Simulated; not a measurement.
# Ionising polonium step by step, Po²¹⁺ to Po⁴¹⁺

Aim: the successive ionisation energies of polonium, each ion in the ground configuration that NIST lists, set against the tabulated values. Each value is a difference of total energies (Δ-SCF).

Method: scalar-relativistic Kohn-Sham, PBE, spin-unpolarised, spherical densities, point nucleus. Code: a radial shooting solver on a logarithmic mesh, Libxc functionals.

**1. The system**

| Property | Result |
| --- | --- |
| element | polonium (Z = 84) |
| charges | 21 to 41 |
| first configuration | [Kr] 4d10 4f14 5s2 5p1 |
| last configuration | [Kr] 4d7 |

Outer shells as boxes (Hund's rule):

Po²¹⁺
```
[Kr] core
4d [↑↓][↑↓][↑↓][↑↓][↑↓]
4f [↑↓][↑↓][↑↓][↑↓][↑↓][↑↓][↑↓]
5s [↑↓]
5p [↑ ][  ][  ]
```

Po⁴¹⁺
```
[Kr] core
4d [↑↓][↑↓][↑ ][↑ ][↑ ]
```

In the logs a row gives level, spin channel, occupation and eigenvalue; Etot, Ekin, Encl (electron-nucleus), Eh (Hartree) and Exc are energies, all in hartree; err is the last residual, it the number of iterations.

**2. Po²¹⁺, [Kr] 4d10 4f14 5s2 5p1**

Input:

```text
Z 84
configuration [Kr] 4d10 4f14 5s2 5p1
relativity scalar-relativistic
functional pbe,pbe
spin unpolarised
nucleus point
c 137.035999084
```

The log of the run:

```text
1s      1   2.0000       -3447.34207033
2s      1   2.0000        -637.47109992
2p      1   6.0000        -546.36994803
3s      1   2.0000        -168.45076654
3p      1   6.0000        -142.51252892
3d      1  10.0000        -116.96532704
4s      1   2.0000         -52.78257161
4p      1   6.0000         -44.23751679
4d      1  10.0000         -34.62114692
4f      1  14.0000         -24.05048504
5s      1   2.0000         -22.62398618
5p      1   1.0000         -19.73046077
Etot -22024.16468466913
Ekin 25105.834725784538
Encl -53960.20337217733
Eh 7214.250582593037
Exc -384.04662086936764
err 7.812016354466428e-09
it 14
```

5p is the highest filled level (-536.89 eV).

From the orbitals of this run (lengths in bohr):

| level | occupation | energy (eV) | <r> | outermost maximum (interpolated) | 90 % within | nodes |
| --- | --- | --- | --- | --- | --- | --- |
| 3p | 6 | -3878.0 | 0.1709 | 0.156 | 0.256 | 1 |
| 3d | 10 | -3182.8 | 0.1549 | 0.127 | 0.240 | 0 |
| 4s | 2 | -1436.3 | 0.3683 | 0.349 | 0.527 | 3 |
| 4p | 6 | -1203.8 | 0.3925 | 0.368 | 0.567 | 2 |
| 4d | 10 | -942.09 | 0.4086 | 0.373 | 0.605 | 1 |
| 4f | 14 | -654.45 | 0.4125 | 0.330 | 0.642 | 0 |
| 5s | 2 | -615.63 | 0.7425 | 0.720 | 1.04 | 4 |
| 5p | 1 | -536.89 | 0.8055 | 0.782 | 1.13 | 3 |

The radial density on a logarithmic grid:

| r (bohr) | 4πr²ρ (e/bohr) |
| --- | --- |
| 0.000684 | 8.133 |
| 0.00101 | 14.28 |
| 0.00151 | 24.65 |
| 0.00224 | 40.44 |
| 0.00334 | 63.01 |
| 0.00498 | 89.64 |
| 0.00736 | 111.6 |
| 0.0110 | 117.8 |
| 0.0163 | 107.6 |
| 0.0243 | 108.8 |
| 0.0362 | 143.9 |
| 0.0536 | 157.3 |
| 0.0799 | 126.1 |
| 0.119 | 145.8 |
| 0.176 | 123.0 |
| 0.263 | 88.18 |
| 0.389 | 94.63 |
| 0.581 | 36.60 |
| 0.867 | 7.729 |
| 1.28 | 0.5656 |

**3. Po²²⁺, [Kr] 4d10 4f14 5s2**

Input:

```text
Z 84
configuration [Kr] 4d10 4f14 5s2 5p0 6s0
relativity scalar-relativistic
functional pbe,pbe
spin unpolarised
nucleus point
c 137.035999084
```

The log of the run:

```text
1s      1   2.0000       -3448.76689760
2s      1   2.0000        -638.83732741
2p      1   6.0000        -547.74122327
3s      1   2.0000        -169.76328348
3p      1   6.0000        -143.82482627
3d      1  10.0000        -118.28155973
4s      1   2.0000         -54.04378852
4p      1   6.0000         -45.49184692
4d      1  10.0000         -35.86872642
4f      1  14.0000         -25.29130520
5s      1   2.0000         -23.69740753
5p      1   0.0000         -20.76336312
6s      1   0.0000         -13.56118526
Etot -22003.93191501036
Ekin 25084.924425066223
Encl -53839.90735616321
Eh 7133.831117918927
Exc -382.7801018322961
err 6.096558890859633e-09
it 14
```

Removing an electron from Po²¹⁺ costs 550.56 eV. Highest occupied level: 5s at -644.84 eV.

**4. Po²³⁺, [Kr] 4d10 4f14 5s1**

Input:

```text
Z 84
configuration [Kr] 4d10 4f14 5s1
relativity scalar-relativistic
functional pbe,pbe
spin unpolarised
nucleus point
c 137.035999084
```

The log of the run:

```text
1s      1   2.0000       -3450.29244026
2s      1   2.0000        -640.30133863
2p      1   6.0000        -549.20877982
3s      1   2.0000        -171.17331201
3p      1   6.0000        -145.23431223
3d      1  10.0000        -119.69559371
4s      1   2.0000         -55.39725685
4p      1   6.0000         -46.83677363
4d      1  10.0000         -37.20530921
4f      1  14.0000         -26.62034259
5s      1   1.0000         -24.82684977
Etot -21979.684264904965
Ekin 25058.018123796435
Encl -53705.077632181186
Eh 7048.756503165418
Exc -381.38125968563014
err 5.835996782628313e-09
it 14
```

Ionisation energy of Po²²⁺: 659.81 eV. Highest occupied level: 5s at -675.57 eV.

**5. Po²⁴⁺, [Kr] 4d10 4f14**

Input:

```text
Z 84
configuration [Kr] 4d10 4f14 5s0 5p0
relativity scalar-relativistic
functional pbe,pbe
spin unpolarised
nucleus point
c 137.035999084
```

The log of the run:

```text
1s      1   2.0000       -3451.84270110
2s      1   2.0000        -641.78749189
2p      1   6.0000        -550.69861974
3s      1   2.0000        -172.60323927
3p      1   6.0000        -146.66366604
3d      1  10.0000        -121.12970015
4s      1   2.0000         -56.76722121
4p      1   6.0000         -48.19760226
4d      1  10.0000         -38.55748632
4f      1  14.0000         -27.96545626
5s      1   0.0000         -25.96729398
5p      1   0.0000         -22.94323930
Etot -21954.30173603088
Ekin 25029.8532285895
Encl -53567.878236865945
Eh 6963.728039108489
Exc -380.00476686292825
err 6.033776872550779e-09
it 14
```

Removing an electron from Po²³⁺ costs 690.69 eV. Highest occupied level: 4f at -760.98 eV.

**6. Po²⁵⁺, [Kr] 4d10 4f13**

Input:

```text
Z 84
configuration [Kr] 4d10 4f13 5s0 5p0
relativity scalar-relativistic
functional pbe,pbe
spin unpolarised
nucleus point
c 137.035999084
```

The log of the run:

```text
1s      1   2.0000       -3453.93795984
2s      1   2.0000        -643.91958147
2p      1   6.0000        -552.82628851
3s      1   2.0000        -174.77110439
3p      1   6.0000        -148.82850365
3d      1  10.0000        -123.29663199
4s      1   2.0000         -58.71229034
4p      1   6.0000         -50.10175386
4d      1  10.0000         -40.43514161
4f      1  13.0000         -29.85427186
5s      1   0.0000         -27.33268237
5p      1   0.0000         -24.23854494
Etot -21925.40151825784
Ekin 25001.4662436934
Encl -53392.5765514696
Eh 6843.077582346235
Exc -377.36879282787294
err 4.960157367977823e-09
it 14
```

E(Po²⁵⁺) − E(Po²⁴⁺) = 786.41 eV. The top filled level is 4f, -812.38 eV.

**7. Po²⁶⁺, [Kr] 4d10 4f12**

Input:

```text
Z 84
configuration [Kr] 4d10 4f12
relativity scalar-relativistic
functional pbe,pbe
spin unpolarised
nucleus point
c 137.035999084
```

The log of the run:

```text
1s      1   2.0000       -3456.08994883
2s      1   2.0000        -646.11048034
2p      1   6.0000        -555.01253245
3s      1   2.0000        -176.99704076
3p      1   6.0000        -151.05107633
3d      1  10.0000        -125.52213527
4s      1   2.0000         -60.69578131
4p      1   6.0000         -52.04271106
4d      1  10.0000         -42.35018284
4f      1  12.0000         -31.78688934
Etot -21894.59111543912
Ekin 24971.188592217586
Encl -53212.55729094705
Eh 6721.445155167161
Exc -374.66757187681685
err 4.28852823487056e-09
it 14
```

Removing an electron from Po²⁵⁺ costs 838.39 eV. The top filled level is 4f, -864.97 eV.

**8. Po²⁷⁺, [Kr] 4d10 4f11**

Input:

```text
Z 84
configuration [Kr] 4d10 4f11
relativity scalar-relativistic
functional pbe,pbe
spin unpolarised
nucleus point
c 137.035999084
```

The log of the run:

```text
1s      1   2.0000       -3458.29816985
2s      1   2.0000        -648.35966654
2p      1   6.0000        -557.25683306
3s      1   2.0000        -179.28021044
3p      1   6.0000        -153.33053377
3d      1  10.0000        -127.80543831
4s      1   2.0000         -62.71658254
4p      1   6.0000         -54.01948296
4d      1  10.0000         -44.30178737
4f      1  11.0000         -33.76259747
Etot -21861.82711330767
Ekin 24938.975684168166
Encl -53027.86221272934
Eh 6598.963545723488
Exc -371.9041304699839
err 3.92731075195269e-09
it 14
```

E(Po²⁷⁺) − E(Po²⁶⁺) = 891.55 eV. 4f is the highest filled level (-918.73 eV).

**9. Po²⁸⁺, [Kr] 4d10 4f10**

Input:

```text
Z 84
configuration [Kr] 4d10 4f10 5s0 5p0
relativity scalar-relativistic
functional pbe,pbe
spin unpolarised
nucleus point
c 137.035999084
```

The log of the run:

```text
1s      1   2.0000       -3460.56217322
2s      1   2.0000        -650.66666707
2p      1   6.0000        -559.55872070
3s      1   2.0000        -181.61982138
3p      1   6.0000        -155.66607222
3d      1  10.0000        -130.14581731
4s      1   2.0000         -64.77367035
4p      1   6.0000         -56.03116509
4d      1  10.0000         -46.28920800
4f      1  10.0000         -35.78073853
5s      1   0.0000         -31.56815696
5p      1   0.0000         -28.26799151
Etot -21827.06678087841
Ekin 24904.783604105665
Encl -52838.52897325401
Eh 6475.760043887238
Exc -369.0814556173027
err 3.716316402930677e-09
it 14
```

Ionisation energy of Po²⁷⁺: 945.88 eV. The top filled level is 4f, -973.64 eV.

**10. Po²⁹⁺, [Kr] 4d10 4f9**

Input:

```text
Z 84
configuration [Kr] 4d10 4f9 5s0 5p0
relativity scalar-relativistic
functional pbe,pbe
spin unpolarised
nucleus point
c 137.035999084
```

The log of the run:

```text
1s      1   2.0000       -3462.88155168
2s      1   2.0000        -653.03105183
2p      1   6.0000        -561.91776853
3s      1   2.0000        -184.01512093
3p      1   6.0000        -158.05692810
3d      1  10.0000        -132.54259015
4s      1   2.0000         -66.86609968
4p      1   6.0000         -58.07692964
4d      1  10.0000         -48.31176359
4f      1   9.0000         -37.84070108
5s      1   0.0000         -33.02539704
5p      1   0.0000         -29.65802604
Etot -21790.268020660766
Ekin 24868.569063165647
Encl -52644.591648022804
Eh 6351.957074332701
Exc -366.20251013631
err 3.519510666017794e-09
it 14
```

Ionisation energy of Po²⁸⁺: 1001.3 eV. 4f is the highest filled level (-1029.7 eV).

**11. Po³⁰⁺, [Kr] 4d10 4f8**

Input:

```text
Z 84
configuration [Kr] 4d10 4f8 5s0 5p0
relativity scalar-relativistic
functional pbe,pbe
spin unpolarised
nucleus point
c 137.035999084
```

The log of the run:

```text
1s      1   2.0000       -3465.25593509
2s      1   2.0000        -655.45242838
2p      1   6.0000        -564.33358727
3s      1   2.0000        -186.46539006
3p      1   6.0000        -160.50237222
3d      1  10.0000        -134.99511070
4s      1   2.0000         -68.99299573
4p      1   6.0000         -60.15601673
4d      1  10.0000         -50.36883086
4f      1   8.0000         -39.94191335
5s      1   0.0000         -34.50489588
5p      1   0.0000         -31.07107746
Etot -21751.389325747285
Ekin 24830.289357014655
Encl -52446.08118339065
Eh 6227.672748462535
Exc -363.270247833829
err 3.2688739248328406e-09
it 14
```

E(Po³⁰⁺) − E(Po²⁹⁺) = 1057.9 eV. 4f is the highest filled level (-1086.9 eV).

**12. Po³¹⁺, [Kr] 4d10 4f7**

Input:

```text
Z 84
configuration [Kr] 4d10 4f7
relativity scalar-relativistic
functional pbe,pbe
spin unpolarised
nucleus point
c 137.035999084
```

The log of the run:

```text
1s      1   2.0000       -3467.68498582
2s      1   2.0000        -657.93043721
2p      1   6.0000        -566.80582053
3s      1   2.0000        -188.96993809
3p      1   6.0000        -163.00170452
3d      1  10.0000        -137.50276383
4s      1   2.0000         -71.15354650
4p      1   6.0000         -62.26772677
4d      1  10.0000         -52.45983710
4f      1   7.0000         -42.08383740
Etot -21710.38974314131
Ekin 24789.90232897629
Encl -52243.02578901888
Eh 6103.021345597299
Exc -360.28762869602156
err 1.6084833867959923e-08
it 13
```

Ionisation energy of Po³⁰⁺: 1115.7 eV. 4f is the highest filled level (-1145.2 eV).

**13. Po³²⁺, [Kr] 4d10 4f6**

Input:

```text
Z 84
configuration [Kr] 4d10 4f6 5s0 5p0
relativity scalar-relativistic
functional pbe,pbe
spin unpolarised
nucleus point
c 137.035999084
```

The log of the run:

```text
1s      1   2.0000       -3470.16839470
2s      1   2.0000        -660.46474778
2p      1   6.0000        -569.33414075
3s      1   2.0000        -191.52809785
3p      1   6.0000        -165.55424934
3d      1  10.0000        -140.06496080
4s      1   2.0000         -73.34699590
4p      1   6.0000         -64.41141344
4d      1  10.0000         -54.58425364
4f      1   6.0000         -44.26596350
5s      1   0.0000         -37.52972678
5p      1   0.0000         -33.96532643
Etot -21667.22884279537
Ekin 24747.3663398474
Encl -52035.45128117774
Eh 5978.113732766189
Exc -357.25763423122095
err 1.3387581740820468e-08
it 13
```

E(Po³²⁺) − E(Po³¹⁺) = 1174.5 eV. 4f is the highest filled level (-1204.5 eV).

**14. Po³³⁺, [Kr] 4d10 4f5**

Input:

```text
Z 84
configuration [Kr] 4d10 4f5
relativity scalar-relativistic
functional pbe,pbe
spin unpolarised
nucleus point
c 137.035999084
```

The log of the run:

```text
1s      1   2.0000       -3472.70587750
2s      1   2.0000        -663.05505473
2p      1   6.0000        -571.91824558
3s      1   2.0000        -194.13922137
3p      1   6.0000        -168.15935103
3d      1  10.0000        -142.68113515
4s      1   2.0000         -75.57263773
4p      1   6.0000         -66.58647761
4d      1  10.0000         -56.74159011
4f      1   5.0000         -46.48780523
Etot -21621.866691886942
Ekin 24702.640239401604
Encl -51823.381379555736
Eh 5853.057731411003
Exc -354.1832831438141
err 2.6889509777256476e-09
it 14
```

Ionisation energy of Po³²⁺: 1234.4 eV. The top filled level is 4f, -1265.0 eV.

**15. Po³⁴⁺, [Kr] 4d10 4f4**

Input:

```text
Z 84
configuration [Kr] 4d10 4f4 5s0 5p0
relativity scalar-relativistic
functional pbe,pbe
spin unpolarised
nucleus point
c 137.035999084
```

The log of the run:

```text
1s      1   2.0000       -3475.29717180
2s      1   2.0000        -665.70107478
2p      1   6.0000        -574.55785468
3s      1   2.0000        -196.80267569
3p      1   6.0000        -170.81636989
3d      1  10.0000        -145.35073886
4s      1   2.0000         -77.82980995
4p      1   6.0000         -68.79236172
4d      1  10.0000         -58.93138913
4f      1   4.0000         -48.74889459
5s      1   0.0000         -40.64090520
5p      1   0.0000         -36.94905760
Etot -21574.263834057358
Ekin 24655.68334485727
Encl -51606.83796954425
Eh 5727.958438207492
Exc -351.06764757787215
err 2.2294071986899593e-09
it 14
```

E(Po³⁴⁺) − E(Po³³⁺) = 1295.3 eV. The top filled level is 4f, -1326.5 eV.

**16. Po³⁵⁺, [Kr] 4d10 4f3**

Input:

```text
Z 84
configuration [Kr] 4d10 4f3
relativity scalar-relativistic
functional pbe,pbe
spin unpolarised
nucleus point
c 137.035999084
```

The log of the run:

```text
1s      1   2.0000       -3477.94203428
2s      1   2.0000        -668.40254381
2p      1   6.0000        -577.25270687
3s      1   2.0000        -199.51783895
3p      1   6.0000        -173.52467823
3d      1  10.0000        -148.07323870
4s      1   2.0000         -80.11788940
4p      1   6.0000         -71.02854453
4d      1  10.0000         -61.15322140
4f      1   3.0000         -51.04877733
Etot -21524.381273360676
Ekin 24606.455424159634
Encl -51385.84133383714
Eh 5602.918506522179
Exc -347.91387020535024
err 1.8081826387502112e-09
it 14
```

Ionisation energy of Po³⁴⁺: 1357.4 eV. Highest occupied level: 4f at -1389.1 eV.

**17. Po³⁶⁺, [Kr] 4d10 4f2**

Input:

```text
Z 84
configuration [Kr] 4d10 4f2
relativity scalar-relativistic
functional pbe,pbe
spin unpolarised
nucleus point
c 137.035999084
```

The log of the run:

```text
1s      1   2.0000       -3480.64023828
2s      1   2.0000        -671.15921423
2p      1   6.0000        -580.00255752
3s      1   2.0000        -202.28409662
3p      1   6.0000        -176.28365663
3d      1  10.0000        -150.84811286
4s      1   2.0000         -82.43628692
4p      1   6.0000         -73.29453648
4d      1  10.0000         -63.40668119
4f      1   2.0000         -53.38700847
Etot -21472.18046281189
Ekin 24554.916681670547
Encl -51160.41035589743
Eh 5478.038393879586
Exc -344.72518246459185
err 1.42350447808902e-09
it 14
```

E(Po³⁶⁺) − E(Po³⁵⁺) = 1420.5 eV. The top filled level is 4f, -1452.7 eV.

**18. Po³⁷⁺, [Kr] 4d10 4f1**

Input:

```text
Z 84
configuration [Kr] 4d10 4f1
relativity scalar-relativistic
functional pbe,pbe
spin unpolarised
nucleus point
c 137.035999084
```

The log of the run:

```text
1s      1   2.0000       -3483.39157155
2s      1   2.0000        -673.97085269
2p      1   6.0000        -582.80717624
3s      1   2.0000        -205.10083777
3p      1   6.0000        -179.09269024
3d      1  10.0000        -153.67484755
4s      1   2.0000         -84.78444261
4p      1   6.0000         -75.58987507
4d      1  10.0000         -65.69138193
4f      1   1.0000         -55.76314763
Etot -21417.62329751674
Ekin 24501.02774947038
Encl -50930.5627029891
Eh 5353.416580328285
Exc -341.5049243263104
err 1.2760242343891712e-09
it 14
```

Ionisation energy of Po³⁶⁺: 1484.6 eV. 4f is the highest filled level (-1517.4 eV).

**19. Po³⁸⁺, [Kr] 4d10**

Input:

```text
Z 84
configuration [Kr] 4d10
relativity scalar-relativistic
functional pbe,pbe
spin unpolarised
nucleus point
c 137.035999084
```

The log of the run:

```text
1s      1   2.0000       -3486.19583435
2s      1   2.0000        -676.83723780
2p      1   6.0000        -585.66634472
3s      1   2.0000        -207.96745124
3p      1   6.0000        -181.95116493
3d      1  10.0000        -156.55293371
4s      1   2.0000         -87.16182119
4p      1   6.0000         -77.91412056
4d      1  10.0000         -68.00695191
Etot -21360.672112485572
Ekin 24444.749682914575
Encl -50696.31499114082
Eh 5229.14976173729
Exc -338.25656599661636
err 1.0347438681176955e-09
it 14
```

Removing an electron from Po³⁷⁺ costs 1549.7 eV. Highest occupied level: 4d at -1850.6 eV.

**20. Po³⁹⁺, [Kr] 4d9**

Input:

```text
Z 84
configuration [Kr] 4d9 5s0 5p0
relativity scalar-relativistic
functional pbe,pbe
spin unpolarised
nucleus point
c 137.035999084
```

The log of the run:

```text
1s      1   2.0000       -3489.27648336
2s      1   2.0000        -679.88942389
2p      1   6.0000        -588.72817688
3s      1   2.0000        -210.74893980
3p      1   6.0000        -184.72713405
3d      1  10.0000        -159.37379554
4s      1   2.0000         -89.48971592
4p      1   6.0000         -80.19728150
4d      1   9.0000         -70.28673226
5s      1   0.0000         -48.76509629
5p      1   0.0000         -44.77066605
Etot -21291.573503522475
Ekin 24375.425870776733
Encl -50439.19177818125
Eh 5107.014333012476
Exc -334.82192913043014
err 8.546880984188835e-10
it 14
```

E(Po³⁹⁺) − E(Po³⁸⁺) = 1880.3 eV. 4d is the highest filled level (-1912.6 eV).

**21. Po⁴⁰⁺, [Kr] 4d8**

Input:

```text
Z 84
configuration [Kr] 4d8 5s0 5p0
relativity scalar-relativistic
functional pbe,pbe
spin unpolarised
nucleus point
c 137.035999084
```

The log of the run:

```text
1s      1   2.0000       -3492.40174576
2s      1   2.0000        -682.98421551
2p      1   6.0000        -591.83307523
3s      1   2.0000        -213.56347495
3p      1   6.0000        -187.53601267
3d      1  10.0000        -162.22915973
4s      1   2.0000         -91.83731891
4p      1   6.0000         -82.50026242
4d      1   8.0000         -72.58823402
5s      1   0.0000         -50.43091443
5p      1   0.0000         -46.38015647
Etot -21220.18484887915
Ekin 24303.78369108421
Encl -50178.35953126513
Eh 4985.771626302329
Exc -331.38063500055915
err 7.898300684143305e-10
it 14
```

Ionisation energy of Po³⁹⁺: 1942.6 eV. Highest occupied level: 4d at -1975.2 eV.

**22. Po⁴¹⁺, [Kr] 4d7**

Input:

```text
Z 84
configuration [Kr] 4d7 5s0 5p0
relativity scalar-relativistic
functional pbe,pbe
spin unpolarised
nucleus point
c 137.035999084
```

The log of the run:

```text
1s      1   2.0000       -3495.57155749
2s      1   2.0000        -686.12149100
2p      1   6.0000        -594.98092912
3s      1   2.0000        -216.41086955
3p      1   6.0000        -190.37761673
3d      1  10.0000        -165.11885981
4s      1   2.0000         -94.20431007
4p      1   6.0000         -84.82277151
4d      1   7.0000         -74.91119544
5s      1   0.0000         -52.11342094
5p      1   0.0000         -48.00727739
Etot -21146.4844951419
Ekin 24229.800556418933
Encl -49913.82374019526
Eh 4865.474354364103
Exc -327.9356657296814
err 6.930323199345264e-10
it 14
```

Ionisation energy of Po⁴⁰⁺: 2005.5 eV. Highest occupied level: 4d at -2038.4 eV.

**23. Results**

```csv
species,configuration,Δ-SCF (eV),−ε(HOMO) (eV),NIST (eV),error (%)
Po²¹⁺,[Kr] 4d10 4f14 5s2 5p1,550.56,536.89,590 (theory),-6.7
Po²²⁺,[Kr] 4d10 4f14 5s2,659.81,644.84,670 (theory),-1.5
Po²³⁺,[Kr] 4d10 4f14 5s1,690.69,675.57,700 (theory),-1.3
Po²⁴⁺,[Kr] 4d10 4f14,786.41,760.98,740 (theory),+6.3
Po²⁵⁺,[Kr] 4d10 4f13,838.39,812.38,800 (theory),+4.8
Po²⁶⁺,[Kr] 4d10 4f12,891.55,864.97,870 (theory),+2.5
Po²⁷⁺,[Kr] 4d10 4f11,945.88,918.73,930 (theory),+1.7
Po²⁸⁺,[Kr] 4d10 4f10,1001.3,973.64,990 (theory),+1.1
Po²⁹⁺,[Kr] 4d10 4f9,1057.9,1029.7,1060 (theory),-0.2
Po³⁰⁺,[Kr] 4d10 4f8,1115.7,1086.9,1120 (theory),-0.4
Po³¹⁺,[Kr] 4d10 4f7,1174.5,1145.2,1180 (theory),-0.5
Po³²⁺,[Kr] 4d10 4f6,1234.4,1204.5,1250 (theory),-1.3
Po³³⁺,[Kr] 4d10 4f5,1295.3,1265.0,1320 (theory),-1.9
Po³⁴⁺,[Kr] 4d10 4f4,1357.4,1326.5,1380 (theory),-1.6
Po³⁵⁺,[Kr] 4d10 4f3,1420.5,1389.1,1440 (theory),-1.4
Po³⁶⁺,[Kr] 4d10 4f2,1484.6,1452.7,1510 (theory),-1.7
Po³⁷⁺,[Kr] 4d10 4f1,1549.7,1517.4,1570 (theory),-1.3
Po³⁸⁺,[Kr] 4d10,1880.3,1850.6,1865 (theory),+0.8
Po³⁹⁺,[Kr] 4d9,1942.6,1912.6,1923 (theory),+1.0
Po⁴⁰⁺,[Kr] 4d8,2005.5,1975.2,1986 (theory),+1.0
```

What this shows: Reference values: NIST Atomic Spectra Database (exp. measured, semi-emp. semi-empirical, theory a theoretical value adopted there). Per unit of the charge left behind, the cost jumps most at Po³⁸⁺ ([Kr] 4d10): from 1549.7 to 1880.3 eV. There the highest level belongs to another shell. Minus the highest eigenvalue gives 97 to 98 % of the Δ-SCF value along the ladder. Spin polarisation and multiplet splitting are left out, so open shells lie too high by an amount that depends on their filling. Spin-orbit splitting is averaged out at the scalar-relativistic level.

Time and hardware: 21 timed runs behind this took 0.1 to 0.14 s of wall time each (median 0.12 s), on one thread (processor not recorded).
